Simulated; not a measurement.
**ZnGeO3: densities and their differences**

Aim: see in ZnGeO3 how the density differs from that of free atoms, which states sit where, how the density follows a moved atom, where an added electron goes and how expansion changes the bonding charge. The geometry is as listed and is not relaxed.

Method: DFT PBE, scalar-relativistic, plane waves, PAW.

## (1) The starting structure

The structure is trigonal, space group R3c (No. 161). The conventional cell has a = 5.094 Å, b = 5.094 Å, c = 13.263 Å, α = 90.00°, β = 90.00°, γ = 120.00°. Zn (site symmetry 3) has 6 O at 2.00 to 2.30 Å as nearest neighbours. Ge (site symmetry 3) has 6 O at 1.90 to 1.99 Å as nearest neighbours. O (site symmetry 1) is surrounded by 2 Ge at 1.90 to 1.99 Å and 2 Zn at 2.00 to 2.30 Å.

Coordinates:

```xyz
10
Lattice="-2.5469 4.4113 0.0000 -5.0937 0.0000 0.0000 -2.5469 1.4704 4.4210" Properties=species:S:1:pos:R:3 pbc="T T T"
Zn   -7.6406    4.4113    3.6809
Zn   -2.5469    1.4704    1.4704
Ge   -5.0937    2.9409    2.2254
Ge   -7.6406    4.4113    0.0149
O    -3.5637    3.1234    0.9671
O    -5.7007    1.5246    0.9671
O    -6.0168    4.1747    0.9671
O    -4.4868    4.4654    3.1776
O    -4.0769    1.6529    3.1776
O    -6.7175    2.7042    3.1776
```

The structure comes from the Materials Project (structure only).

## (2) The base run

input.yaml reads:

```yaml
crystal:
  lattice:
    - [-2.5468670643, 4.4113031555, 0.0]
    - [-5.0937341286, 0.0, 0.0]
    - [-2.5468670643, 1.4704343852, 4.4209788588]
  atoms:
    - { symbol: Zn, position: [0.72247, 0.72247, 0.83259] }
    - { symbol: Zn, position: [0.22247, 0.22247, 0.33259] }
    - { symbol: Ge, position: [0.498878, 0.498878, 0.503366] }
    - { symbol: Ge, position: [0.998878, 0.998878, 0.003366] }
    - { symbol: O, position: [0.635124, 0.272686, 0.218749] }
    - { symbol: O, position: [0.272686, 0.873441, 0.218749] }
    - { symbol: O, position: [0.873441, 0.635124, 0.218749] }
    - { symbol: O, position: [0.772686, 0.135124, 0.718749] }
    - { symbol: O, position: [0.135124, 0.373441, 0.718749] }
    - { symbol: O, position: [0.373441, 0.772686, 0.718749] }
basis:
  ecutwfc: 420
  fft_grid_basis: typed
kpoints:
  mp_grid: { grid: [6, 6, 6] }
hamiltonian:
  xc: pbe
  pseudopotentials: { kind: paw }
scf:
  occupations: { method: gaussian, width: 0.05 }
output:
  forces: true
  stress: true
  eigenvalues: true
  bader: true
  write_density: true
  volumetric_format: npy
  elf: true
```

Launch:

```sh
> dft run input.yaml --threads 2 --pin off --max-ram 4096MiB --backend cpu --events-out ev --progress --plain --runs-dir out
```

Output (excerpt; [...] marks lines left out):

```text
Warning: RAYON_NUM_THREADS=2 ignored (pool sized by the plan → 2); use --threads N
[...]
Pseudopotentials: kind: paw
Pseudopotential: Zn, paw, valence charge 12, recommended cutoff 420 eV (normal), Zn.paw
Pseudopotential: Ge, paw, valence charge 14, recommended cutoff 420 eV (normal), Ge.paw
Pseudopotential: O, paw, valence charge 6, recommended cutoff 420 eV (normal), O.paw
Functional definition: PBE
[...]
Crystal: 10 atoms, lattice volume = 99.339 Å³
Basis set: ecut = 420 eV, 1929 PW (Γ), exchange–correlation on 72×72×72 points (8 copies of the dense FFT grid, shifted against one another)
Bands: 54, of which v1, the nominal top of the filled ones, is band 44 counted from 1 (43 counted from 0)
Symmetry: 6 space group operations
[...]
  atom   7  O      0.05957643     0.03571462    -0.00332883
  atom   8  O      0.06071798     0.03373739    -0.00332883
[...]
--- Stress (GPa, compression-positive) ---
       -0.336508       0.000000      -0.000000
        0.000000      -0.336508       0.000000
       -0.000000       0.000000      -0.018562
  P = ⅓ Tr σ = -0.2305 GPa (-2.305 kbar)
--- Band table (eV; the first three rows and the last of 32) ---
[...]
--- Bader charges: 10 sites ---
  site symbol  charge [e]  shift [e]
     0     Zn      1.3073     0.0078
     1     Zn      1.3073     0.0078
     2     Ge      2.3827     0.0173
     3     Ge      2.3827     0.0173
     4      O     -1.2300     0.0084
     5      O     -1.2300     0.0084
     6      O     -1.2300     0.0084
     7      O     -1.2300     0.0084
     8      O     -1.2300     0.0084
     9      O     -1.2300     0.0084
  estimated error of the sums over rays = 4.1e-4 e
```

Wall time 84 s (2 threads of Arm Neoverse N1, shared host); peak memory 0.44 GiB.

## (3) The fields of the base run

The maps below are laid out on this run's own conventional cell (a, b, c = 5.094, 5.094, 13.263 Å).

Density in a lattice plane of the grid's cell (edges 5.09 and 13.26 Å, at 0.012 of the third edge), which holds Zn and Ge and O.

Values in e/Å³, 12 rows by 6 columns:
```
 0.26  0.22  0.09  0.26  5.91  1.52
 0.88  0.21  0.12  0.15  0.32  0.29
10.47  0.60  5.54  1.93  0.08  0.35
 0.06  0.06  0.29  0.25  0.11  0.06
 0.24  0.15  0.07  0.33  5.21  0.80
49.79  0.66  0.13  0.09  0.28  0.55
 0.27  1.14  6.32  0.33  0.08  0.21
 0.88  0.30  0.32  0.15  0.13  0.18
10.47  0.44  0.08  1.45  6.09  0.57
 0.06  0.06  0.11  0.23  0.31  0.07
 0.25  0.68  5.33  0.41  0.07  0.15
49.79  0.70  0.29  0.10  0.12  0.50
```
Columns run along the first of these edges and rows up along the second, over one cell in 6 and 12 even steps from the bottom left corner. Atoms in the plane (fractional): Zn at (1.00, 0.28), Zn at (1.00, 0.78), Ge at (1.00, 0.50), Ge at (0.00, 0.00), O at (0.32, 0.41), O at (0.39, 0.74), O at (0.63, 0.24), O at (0.72, 0.91).

ELF in the same plane.

Values, 12 rows by 6 columns:
```
0.14 0.16 0.05 0.38 0.60 0.77
0.13 0.09 0.10 0.09 0.45 0.15
0.00 0.17 0.63 0.80 0.04 0.14
0.04 0.05 0.46 0.22 0.10 0.04
0.16 0.12 0.03 0.42 0.67 0.72
0.07 0.21 0.12 0.06 0.43 0.22
0.14 0.74 0.54 0.48 0.04 0.17
0.13 0.12 0.48 0.08 0.11 0.08
0.00 0.15 0.04 0.79 0.57 0.21
0.04 0.03 0.10 0.18 0.48 0.05
0.16 0.67 0.67 0.50 0.03 0.11
0.07 0.22 0.42 0.07 0.11 0.21
```
Columns run along the first of these edges and rows up along the second, over one cell in 6 and 12 even steps from the bottom left corner. Atoms in the plane (fractional): Zn at (1.00, 0.28), Zn at (1.00, 0.78), Ge at (1.00, 0.50), Ge at (0.00, 0.00), O at (0.32, 0.41), O at (0.39, 0.74), O at (0.63, 0.24), O at (0.72, 0.91).

Both are smooth fields of the valence electrons: close to the nuclei they are not physical.

Maxima of ELF outside the ion cores: 0.86 in the shell around O, 0.6 Å from O; 0.84 beside O, off the lines to its neighbours, 0.6 Å from O; 0.83 on the O–Ge line, 0.6 Å from O.

The reference for the deformation density is the superposition of neutral spherical atoms (taken from a run stopped after its first cycle, not shown).

Deformation density: the crystal less neutral atoms. These are valence pseudo-densities (PAW): inside the atomic spheres they are not the true ones.

Deformation density in a lattice plane of the grid's cell (edges 5.09 and 5.09 Å, at 0.219 of the third edge), which holds O.

Ten even steps from ' ' (-112.61 × 10⁻³ e/Å³) to '@' (242.54 × 10⁻³ e/Å³):
```
..--++##++++%%@@##++--::::::::::::::::....      
  --++####----**##**==--::::::::::::::::....    
  ..==**##**----++++++--::::::::----======--..  
....::==++**++++**##**==--::::::--====******==--
--::::::--==++++**##**++--::::--==++++**##%%##++
==--::::::----====++++==--::::::==++****====****
++==--::::::::----------::::..::--++####++----++
**++--::::::::::::::::::::......::==**##++++**##
%%**==--::::::::::::::::::::....::::==++++++%%@@
%%##++--::....::::::::--------::::::::--==++**%%
**++==::........::::----==++++++==--::::----==++
----::....    ....::====++++**##**==--::::::----
::::..........  ..::==**##**++####**==--::::::::
::....  ..::::......--**%%@@**==++**++==--::::::
::........::--::....::==##@@%%==::==++==--::::::
::::..........::......--++**##++--++##**==--::::
::::::::::........  ....--==++++**##%%##++--::::
::::----==----::........::::--==++**##**++--::::
::--====++****++--::......::::::----====--::....
::--++++**##@@%%**==::::..::::::::::::::....  ..
```
Columns run along the first of these edges and rows up along the second, over one cell in 24 and 20 even steps from the bottom left corner. Atoms in the plane (fractional): O at (0.64, 0.27), O at (0.27, 0.87), O at (0.87, 0.64).

Ge–O (1.90 Å): Δρ is +0.09 e/Å³ at the midpoint.
O–Zn (2.00 Å): Δρ is +0.04 e/Å³ at the midpoint.
Ge–O (1.99 Å): Δρ is +0.06 e/Å³ at the midpoint.
The rearranged charge, half the integral of |Δρ|, is about 0.28 e an atom.
Bader charges: Zn +1.31, Ge +2.38 and O −1.23 e.

Metal or insulator at this level?

It is gapped, with a Kohn–Sham gap of 1.4 eV on the k-point mesh.

## (4) Densities by energy window

The windows are set from the levels of the base run, in eV from its Fermi level.

Edit input.yaml of step 2 so:

```diff
@@ -26,9 +26,28 @@
   occupations: { method: gaussian, width: 0.05 }
+  n_extra_bands: 10
 output:
   forces: true
-  stress: true
+  stress: false
   eigenvalues: true
-  bader: true
-  write_density: true
+  bader: false
+  write_density: false
   volumetric_format: npy
-  elf: true
+  band_densities:
+    - { e_range: [-1.29, -0.68] }
+    - { e_range: [0.67, 1.28] }
+    - { e_range: [-10.9, -7.48] }
+    - { e_range: [-7.48, -4.08] }
+    - { e_range: [-10.91, -0.66] }
+    - { e_range: [-20.27, -16.96] }
+    - { e_range: [-24.88, -24.56] }
+  dos:
+    e_range: [-30, 8]
+    de: 0.02
+    method: { smearing: { sigma: 0.03, scheme: gaussian } }
+    projected: { site_lists: { Ge: [Ge], O: [O], Zn: [Zn] } }
+checkpoint:
+  read: start.run
+  write: ck
+  compress: false
+  write_wavefunctions: false
+  write_every: 100000
```

Launch:

```sh
> dft run input.yaml --threads 2 --pin off --max-ram 4096MiB --backend cpu --events-out ev --progress --plain --runs-dir out
```

Output:

```text
Warning: RAYON_NUM_THREADS=2 ignored (pool sized by the plan → 2); use --threads N
scf.n_extra_bands = 10 over 44 filled bands (N_el = 88.0): the run solves 54 bands
Engine: dft, aarch64-unknown-linux-gnu
[... 5 set-up lines as earlier in the session ...]
  parameter kappa = 0.804
  parameter beta = 0.06672455060314922
  exchange = pbe_x(kappa = kappa, mu = beta*pi^2/3)
  correlation = pbe_c(beta = beta)
Crystal: 10 atoms, lattice volume = 99.339 Å³
Basis set: ecut = 420 eV, 1929 PW (Γ), exchange–correlation on 72×72×72 points (8 copies of the dense FFT grid, shifted against one another)
Bands: 54, of which v1, the nominal top of the filled ones, is band 44 counted from 1 (43 counted from 0)
[... 1 set-up line as earlier in the session ...]
Space group: R3c (ITA 161), of the structure as read, at distance tolerance 4.6e-5 Å
k-points: 32 of 216 (time reversal used)
Non-local potential: Zn, projectors of the file, l = 0: 2, l = 1: 2, l = 2: 3, l = 3: 1
Non-local potential: Ge, projectors of the file, l = 0: 2, l = 1: 2, l = 2: 3, l = 3: 1
Non-local potential: O, projectors of the file, l = 0: 2, l = 1: 2, l = 2: 1
PAW form: soft (Blöchl's): semilocal exchange-correlation on the pseudo side does not see the compensation charge
PAW one-centre angular grid: Zn, 590 points (default); XC on 64 Gauss nodes
PAW one-centre angular grid: Ge, 590 points (default); XC on 64 Gauss nodes
PAW one-centre angular grid: O, 110 points (default); XC on 64 Gauss nodes
Initial density: read from a saved state, or passed on in memory by an earlier SCF of this step, an earlier step, the calling program or the single point that the run made first
Stability of the state it starts from, as read at its close in the unpolarized treatment: not read negative (Ritz values of 1 − χ₀K, real part plus size of imaginary part, from 1.1 to 1.5, by its mixing steps under the symmetry group of the SCF that read it)
Initial wavefunctions: pseudopotential atomic-orbital guess
Functional: x = pbe(κ = 0.804, μ = 0.2195149727645171), c = pbe(β = 0.06672455060314922)
iter 1 solved again at ethr=1.92e-8 eV; its pass at ethr=3.10e-3 eV (dr2=1.69e-5 eV) is discarded
SCF iter   1: F=—  HF=-18632.365418 eV  |F-HF|=—  |Δ(HF+E_count)|=         —  Δρ=6.75e-6  dr2=2.20e-8  ethr=1.92e-8  ⟨swp⟩=3.2  Hψ=11301  notcnv=0
preconditioner: auto → Resta (q_TF=auto, 2.674 Å⁻¹)  ε∞=4.7  [insulator: Δε(μ)=1.371 eV  Ē_g=18.222 eV  σ=0.050 eV  W_gap=1.00  n_scr=26 (ndim 8)  ℏωp=34.9 eV  f_vac=0.004  D(μ)=0.00/eV (n_scr^D=0)  ε∞_Penn≈4.7]
SCF iter   2: F=-18632.365418 eV  HF=-18632.365418 eV  |F-HF|=2.74e-9  |Δ(HF+E_count)|=  7.93e-10  Δρ=3.32e-6  dr2=5.34e-9  ethr=2.50e-11  ⟨swp⟩=6.8  Hψ=6757  notcnv=0
SCF 1 converged in 2 iterations: F = -18632.365418 eV  dr2 = 5.34e-9
SCF converged after 2 iterations
Free energy (F): -18632.365418 eV
Harris-Foulkes:  -18632.365418 eV  (|F-HF|=2.74e-9)
Internal energy: -18632.365418 eV  (E = F + TS)
E sigma→0 (E₀):  -18632.365418 eV
Fermi energy:    9.918497 eV
--- Per-component energies (eV) ---
  E_band       = -77.869641
  E_kinetic    = 1539.329951
  E_local      = -9039.605266  (includes V_loc(G=0)·N_el)
  E_nonlocal   = 2380.378122
  E_hartree    = 3756.486504
  E_xc         = -863.507391
  E_vxc        = -793.415590  (∫ρ·V_xc dr)
  E_paw        = -8670.399980  (= ΣΔE_a)
  E_vpaw       = -1677.544607  (= ΣTr[D̂ρ^β])
  E_aug_tail   = 0.015060  (compensation charges beyond the density's cutoff)
  E_ewald      = -7735.062418
  E_smearing   = -0.000000  (= −TS)
  E_closure    = 0.000000  (closes the sum)
  Σ components = -18632.365418   (vs F -18632.365418, Δ=0.00e0)
--- Forces (eV/Å), atoms counted from 1 ---
  atom   1  Zn    -0.00000000     0.00000000     0.01010453
  atom   2  Zn     0.00000000     0.00000000     0.01010453
  atom   3  Ge     0.00000000    -0.00000000    -0.00013236
  atom   4  Ge    -0.00000000    -0.00000000    -0.00013236
  atom   5  O      0.00114097    -0.06946210    -0.00332991
  atom   6  O     -0.06072642     0.03374294    -0.00332991
  atom   7  O      0.05958546     0.03571916    -0.00332991
  atom   8  O      0.06072642     0.03374294    -0.00332991
  atom   9  O     -0.00114097    -0.06946210    -0.00332991
  atom  10  O     -0.05958546     0.03571916    -0.00332991
  max |Σ_I F_I| component: 3.51e-5 eV/Å
--- Band table (eV; the first three rows and the last of 32) ---
  k-point 0: bands = ["-14.9272", "-14.9272", "-14.7778", "-14.7778", "-14.6927", "-14.6911", "-14.6911", "-14.6742", "-14.6712", "-14.6712", "-10.3256", "-8.0764", "-8.0717", "-8.0717", "-7.1269", "-7.1269", "-0.9639", "2.7856", "2.7856", "3.5517", "4.1426", "4.1535", "4.1535", "4.4534", "4.7692", "4.7692", "4.8964", "4.8964", "5.1516", "5.1516", "5.2506", "5.6321", "5.6987", "5.6987", "5.8590", "7.5368", "7.5368", "8.2937", "8.2937", "8.6167", "8.6167", "8.6668", "9.2325", "9.2325", "10.6033", "14.5501", "15.0408", "17.0934", "17.3600", "17.3600", "18.0062", "20.0231", "20.9055", "20.9055"]
  k-point 1: bands = ["-14.9176", "-14.9176", "-14.7881", "-14.7881", "-14.6915", "-14.6897", "-14.6897", "-14.6755", "-14.6727", "-14.6727", "-10.2111", "-8.2869", "-8.0168", "-8.0168", "-7.2008", "-7.2008", "-0.6563", "2.9576", "2.9576", "3.0441", "4.1061", "4.1610", "4.1610", "4.4929", "4.7144", "4.7144", "4.9232", "4.9232", "5.1995", "5.1995", "5.2941", "5.7644", "5.7644", "5.8632", "6.1848", "7.2042", "7.2042", "7.9087", "8.2038", "8.2038", "8.6721", "8.6721", "9.1979", "9.1979", "11.3717", "14.6880", "15.0071", "16.8471", "17.7126", "17.7126", "18.1175", "19.6420", "20.8007", "20.8007"]
  k-point 2: bands = ["-14.8910", "-14.8910", "-14.8162", "-14.8162", "-14.6882", "-14.6862", "-14.6862", "-14.6790", "-14.6766", "-14.6766", "-9.8809", "-8.7945", "-7.8619", "-7.8619", "-7.3932", "-7.3932", "0.1211", "2.1083", "3.4167", "3.4167", "4.1541", "4.1541", "4.1606", "4.4827", "4.6376", "4.6376", "4.8526", "4.8526", "5.3152", "5.3152", "5.3877", "5.7773", "5.7773", "6.2969", "6.3902", "6.8784", "6.8784", "7.0844", "7.8825", "7.8825", "8.7581", "8.7581", "9.0545", "9.0545", "12.5462", "14.6006", "15.2115", "16.5904", "18.0353", "18.6545", "18.6545", "18.8293", "20.5756", "20.5756"]
  k-point 31: bands = ["-14.8910", "-14.8910", "-14.8188", "-14.8188", "-14.6865", "-14.6865", "-14.6819", "-14.6819", "-14.6771", "-14.6771", "-9.0958", "-9.0958", "-8.1958", "-8.1958", "-7.4311", "-7.4311", "1.1689", "1.1689", "3.4165", "3.4165", "3.9318", "3.9318", "4.4070", "4.4070", "4.7478", "4.7478", "4.9562", "4.9562", "5.2211", "5.2211", "5.4933", "5.4933", "5.9046", "5.9046", "6.9871", "6.9871", "7.5173", "7.5173", "7.9592", "7.9592", "8.5020", "8.5020", "8.8597", "8.8597", "13.8487", "13.8487", "15.9427", "15.9427", "17.4818", "17.4818", "19.0383", "19.0383", "20.2864", "20.2864"]
--- Band densities, each state counted as filled ---
  window                                       electrons  max residual (eV)  cut levels
  e_range: [-1.29, -0.68]                       4.601852             2.3e-6           0
  e_range: [0.67, 1.28]                         0.009259             7.3e-5           0
  e_range: [-10.9, -7.48]                       3.833333             1.7e-6           0
  e_range: [-7.48, -4.08]                      28.879630             2.2e-6           0
  e_range: [-10.91, -0.66]                     56.000000             2.3e-6           0
  e_range: [-20.27, -16.96]                    12.000000             2.4e-6           0
  e_range: [-24.88, -24.56]                    20.000000             2.3e-6           0
```

It took 15 s on 2 threads of Arm Neoverse N1, shared host; peak memory 0.43 GiB.

```
window (eV from the valence-band maximum)                                        what it holds  electrons a cell                       main Löwdin character
                      −24.19 to −23.87 eV  a separate group of bands (semicore or deep states)             20.00                           Ge 3d (over 95 %)
                        −19.6 to −16.3 eV  a separate group of bands (semicore or deep states)             12.00                O 2s (80 %) and Ge 4p (10 %)
                          −10.2 to 0.0 eV                         the whole upper valence band             56.00                O 2p (55 %) and Zn 3d (35 %)
                         −10.2 to −6.8 eV            the lower third of the upper valence band              3.83                O 2p (55 %) and Ge 4s (30 %)
                          −6.8 to −3.4 eV           the middle third of the upper valence band             28.88                Zn 3d (60 %) and O 2p (35 %)
                           −0.6 to 0.0 eV                          the top of the valence band              4.60                O 2p (85 %) and Zn 3d (10 %)
                          +1.4 to +2.0 eV                    the bottom of the conduction band              0.01  Ge 4s (35 %), O 2s (30 %) and Zn 4s (20 %)
```

Density of the top of the valence band, scaled to one electron a cell, in a lattice plane of the grid's cell (edges 5.09 and 5.09 Å, at 0.219 of the third edge), which holds O.

Ten even steps from '0' (0.04 × 10⁻³ per Å³) to '9' (155.75 × 10⁻³ per Å³):
```
000146642000000000000000
000137985200000000000000
000014798410000000000000
000001367520000000000000
000000123210000001122110
000000000100000001356531
100000000000000001269984
210000000000000000137996
210000000000000000013454
100000000000000000000111
000000000000011000000000
000000000000123210000000
000000000000146742000000
000001100000147984100000
000000110000036985200000
000000110000013664210000
000000000000001232100000
000000000000000011000000
000010000000000000000000
000122210000000000000000
```
Columns run along the first of these edges and rows up along the second, over one cell in 24 and 20 even steps from the bottom left corner. Atoms in the plane (fractional): O at (0.64, 0.27), O at (0.27, 0.87), O at (0.87, 0.64).

Projected on a minimal set of atomic orbitals (Löwdin), they are O 2p (85 %) and Zn 3d (10 %). In space (atomic cells sized by Bader volumes) the density divides as O about 85 %, Zn about 15 % and Ge little. It nearly vanishes midway along Ge–O contacts. The states are tightly held on the atoms.

## (5) Moving Zn2 by 0.10 Å

The shift is (-0.044, -0.048, 0.075) Å; all periodic copies of the atom move with it.

Edit input.yaml of step 2 so:

```diff
@@ -7,3 +7,3 @@
     - { symbol: Zn, position: [0.72247, 0.72247, 0.83259] }
-    - { symbol: Zn, position: [0.22247, 0.22247, 0.33259] }
+    - { symbol: Zn, position: [0.2058337889, 0.2309487517, 0.3496750796] }
     - { symbol: Ge, position: [0.498878, 0.498878, 0.503366] }
@@ -33,2 +33 @@
   volumetric_format: npy
-  elf: true
```

Launch:

```sh
> dft run input.yaml --threads 2 --pin off --max-ram 4096MiB --backend cpu --events-out ev --progress --plain --runs-dir out
```

Output (excerpt; [...] marks lines left out):

```text
Warning: RAYON_NUM_THREADS=2 ignored (pool sized by the plan → 2); use --threads N
[...]
[... 5 set-up lines as earlier in the session ...]
[...]
Crystal: 10 atoms, lattice volume = 99.339 Å³
[...]
--- Band table (eV; the first three rows and the last of 112) ---
[...]
--- Bader charges: 10 sites ---
  site symbol  charge [e]  shift [e]
     0     Zn      1.3090     0.0078
     1     Zn      1.3083     0.0077
     2     Ge      2.3820     0.0173
     3     Ge      2.3813     0.0173
     4      O     -1.2305     0.0079
     5      O     -1.2308     0.0076
     6      O     -1.2306     0.0089
     7      O     -1.2293     0.0086
     8      O     -1.2304     0.0087
     9      O     -1.2290     0.0084
  estimated error of the sums over rays = 3.8e-4 e
```

It took 2.1 min on 2 threads of Arm Neoverse N1, shared host; peak memory 0.65 GiB.

Change of the density less the rigid motion of the neutral atom's own density.

About 0.08 e is rearranged in the cell. The largest gain outside the cores, 0.02 e/Å³, lies at the edge of the Zn core regions, and the largest loss, 0.01 e/Å³, at the edge of the Zn core regions.

The force on it changes by 0.72 eV/Å along the move, against it: a stiffness of about 7.2 eV/Å² for this sublattice shift.

(Part 1 of 3 ends here.)
